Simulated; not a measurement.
# C₂H₉AlSSi: single points with varied inputs, part 2 of 2

Gaussian basis; the settings change from run to run.

### Step 9. r2SCANh/def2-TZVP

Set apart from the defaults: unrestricted orbitals, atoms shaken by 0.08 Å, density fitting with def2-universal-jkfit, a point charge of 1.00 e beside it, D4 dispersion.

File in.yaml:

```yaml
crystal:
  periodic: [false, false, false]
  atoms:
    - {symbol: C, position_ang: [-2.048676, 0.889360, 0.671492]}
    - {symbol: S, position_ang: [-0.334585, 1.363051, -0.033372]}
    - {symbol: Si, position_ang: [0.598249, -0.768519, 0.077605]}
    - {symbol: C, position_ang: [2.260276, -0.498182, 0.536991]}
    - {symbol: Al, position_ang: [-0.451658, -0.130830, -1.934747]}
    - {symbol: H, position_ang: [-2.761110, 1.725810, 0.414510]}
    - {symbol: H, position_ang: [-1.846964, 1.017727, 1.649058]}
    - {symbol: H, position_ang: [-2.407758, -0.109255, 0.410273]}
    - {symbol: H, position_ang: [-0.212731, -1.386192, 1.372138]}
    - {symbol: H, position_ang: [2.868620, -1.373436, 0.596542]}
    - {symbol: H, position_ang: [2.351882, -0.136653, 1.550562]}
    - {symbol: H, position_ang: [2.731900, 0.107396, -0.286920]}
    - {symbol: H, position_ang: [0.588562, 0.247360, -3.147604]}
    - {symbol: H, position_ang: [-1.954656, -0.758614, -2.196712]}
basis:
  gaussian: {orbitals: def2-TZVP, fitting: {mean_field: def2-universal-jkfit}, point_charges: [{charge: 1.00, position_ang: [6.265, -0.917, -0.586]}]}
magnetization: {spin_polarized: true, initial_magnetization: 0}
hamiltonian: {xc: {name: r2SCANh}, dispersion: d4}
```

Launch:

```bash
dft run in.yaml --threads 4 --pin off --events-out ev --progress --plain --max-ram 10444MiB
```

The program printed, cut to the lines that bear on the results:

```text
Functional definition: r2SCANh
  name "r2SCANh"
  cite "Bursch, Neugebauer, Ehlert & Grimme, J. Chem. Phys. 156, 134105 (2022) doi:10.1063/5.0086040"
  cite "Furness, Kaplan, Ning, Perdew & Sun, J. Phys. Chem. Lett. 11, 8208 (2020) doi:10.1021/acs.jpclett.0c02405"
  cite "Furness, Kaplan, Ning, Perdew & Sun, J. Phys. Chem. Lett. 11, 9248 (2020) doi:10.1021/acs.jpclett.0c03077"
  parent r2scan
[...]
696 factors; integrals over basis functions are off by at most 7.2e-1 eV
[...]
mean field -27528.39348297 eV, -1011.6498010839 hartree, gradient 4.4e-5 eV, S^2 0.000000; 0 other end points of the search recorded, 0 dependent functions left out
reference -27528.39350027 eV, -1011.6498017195 hartree; 32, 32 occupied and 195, 195 virtual orbitals, 696 factors
Total energy: -27528.49407988 eV, -1011.6534979519 hartree
```

Run time: 8.5 s. Hardware: 4 threads of Arm Neoverse V2, shared host; peak memory 0.63 GiB.

⟨S²⟩ 0.000.

### Step 10. BLYP/def2-mTZVP

This run has D3(BJ) dispersion, high accuracy.

File in.yaml:

```yaml
crystal:
  periodic: [false, false, false]
  atoms:
    - {symbol: C, position_ang: [-1.997721, 0.885573, 0.705078]}
    - {symbol: S, position_ang: [-0.381382, 1.252919, -0.034644]}
    - {symbol: Si, position_ang: [0.597529, -0.791810, 0.154030]}
    - {symbol: C, position_ang: [2.400288, -0.484883, 0.568413]}
    - {symbol: Al, position_ang: [-0.443286, -0.288907, -1.949404]}
    - {symbol: H, position_ang: [-2.699923, 1.643332, 0.360021]}
    - {symbol: H, position_ang: [-1.907828, 0.924292, 1.789676]}
    - {symbol: H, position_ang: [-2.352478, -0.097333, 0.395627]}
    - {symbol: H, position_ang: [-0.098582, -1.351373, 1.350940]}
    - {symbol: H, position_ang: [2.925695, -1.442383, 0.627115]}
    - {symbol: H, position_ang: [2.513469, 0.030406, 1.524083]}
    - {symbol: H, position_ang: [2.879218, 0.107727, -0.213428]}
    - {symbol: H, position_ang: [0.520717, 0.258353, -3.084914]}
    - {symbol: H, position_ang: [-1.968515, -0.675214, -2.163889]}
basis:
  gaussian: {orbitals: def2-mTZVP}
hamiltonian: {xc: {name: BLYP}, dispersion: d3bj}
accuracy: high
output: {forces: true}
```

Launched as before.

The program printed, cut to the lines that bear on the results:

```text
Functional definition: BLYP
  name "BLYP"
  cite "Becke, Phys. Rev. A 38, 3098 (1988) doi:10.1103/PhysRevA.38.3098"
  cite "Lee, Yang & Parr, Phys. Rev. B 37, 785 (1988) doi:10.1103/PhysRevB.37.785"
[...]
2798 factors; integrals over basis functions are off by at most 1.5e-8 eV
[...]
mean field -27530.25413302 eV, -1011.7181787122 hartree, gradient 7.4e-8 eV, S^2 0.000000; 0 other end points of the search recorded, 0 dependent functions left out
[...]
reference -27530.25420504 eV, -1011.7181813586 hartree; 32, 32 occupied and 99, 99 virtual orbitals, 2798 factors
Total energy: -27531.09142520 eV, -1011.7489486320 hartree
Atom 0 at    -1.997721     0.885573     0.705078 Å, force    -0.542080    -0.100234     0.245757 eV/Å
Atom 1 at    -0.381382     1.252919    -0.034644 Å, force     0.600730     0.728720    -0.256568 eV/Å
[...]
Atom 4 at    -0.443286    -0.288907    -1.949404 Å, force    -0.028677    -0.095892    -0.273060 eV/Å
Atom 5 at    -2.699923     1.643332     0.360021 Å, force    -0.153872     0.084079    -0.012616 eV/Å
Atom 6 at    -1.907828     0.924292     1.789676 Å, force    -0.055866    -0.010058     0.171298 eV/Å
Atom 7 at    -2.352478    -0.097333     0.395627 Å, force    -0.132071    -0.108595     0.020802 eV/Å
Atom 8 at    -0.098582    -1.351373     1.350940 Å, force    -0.041700    -0.046259     0.091444 eV/Å
Atom 9 at     2.925695    -1.442383     0.627115 Å, force     0.143002    -0.131530     0.023804 eV/Å
Atom 10 at     2.513469     0.030406     1.524083 Å, force     0.073376     0.092294     0.156368 eV/Å
Atom 11 at     2.879218     0.107727    -0.213428 Å, force     0.123982     0.099401    -0.099564 eV/Å
Atom 12 at     0.520717     0.258353    -3.084914 Å, force     0.038354     0.013806    -0.043537 eV/Å
Atom 13 at    -1.968515    -0.675214    -2.163889 Å, force    -0.050010    -0.021349    -0.009772 eV/Å
Dipole moment:    -0.030210    -0.046850     0.441820 e Å
```

It took 5.5 s on 4 threads of Arm Neoverse V2, shared host.

Largest force 0.979 eV/Å, dipole 2.14 D.

### Step 11. All runs side by side

| level | charge | multiplicity | geometry | functions | energy (eV) | time |
| --- | --- | --- | --- | --- | --- | --- |
| BHLYP/STO-3G | 0 | 1 | relaxed | 46 | -27214.583 | 1.9 s |
| r2SCANh/aug-pcseg-2 | 0 | 1 | shaken | 449 | -27521.830 | 18 s |
| HF/6-31G* | 0 | 1 | relaxed | 105 | -27464.966 | 0.85 s |
| wB97X-V/ANO-RCC-VTZP | 0 | 1 | relaxed | 288 | -27588.227 | 33 s |
| LC-wPBE/x2c-TZVPPall | 0 | 1 | relaxed | 314 | -27583.235 | 5.5 s |
| r2SCANh/def2-TZVPD | 1 | 2 | relaxed | 287 | -27521.126 | 23 s |
| B97/def2-TZVPD | 0 | 1 | scaled | 287 | -27526.480 | 14 s |
| r2SCANh/def2-TZVP | 0 | 1 | shaken, point charge | 227 | -27528.494 | 8.5 s |
| BLYP/def2-mTZVP | 0 | 1 | relaxed | 131 | -27531.091 | 5.5 s |

### Step 12. Summary of results

What follows sums up all 2 parts.

```
                                         quantity                       value
                                             runs                           9
                                         quickest           HF/6-31G*, 0.85 s
                                          slowest  wB97X-V/ANO-RCC-VTZP, 33 s
spread of total energies, same state and geometry                    373.6 eV
                  dipole, same state and geometry              1.06 to 2.27 D
```

What this shows: Run time spans a factor of 38, from HF/6-31G* to wB97X-V/ANO-RCC-VTZP. The jobs differ in tasks and options as well as level. The totals spread over 374 eV; they can't be compared across methods or bases. Some of these runs are scalar-relativistic and others not, which shifts the totals of all-electron atoms past neon by several eV an atom and more; core potentials, where a basis has them, take the core out of the total altogether. At the PBE0-D4/def2-TZVP geometry and in the same state, the sound runs without point charges leave forces up to 2.10 eV/Å (BHLYP/STO-3G), against 4.9 eV/Å where the atoms were moved. At that geometry and state the dipole changes by 115 % between the lowest and highest value.
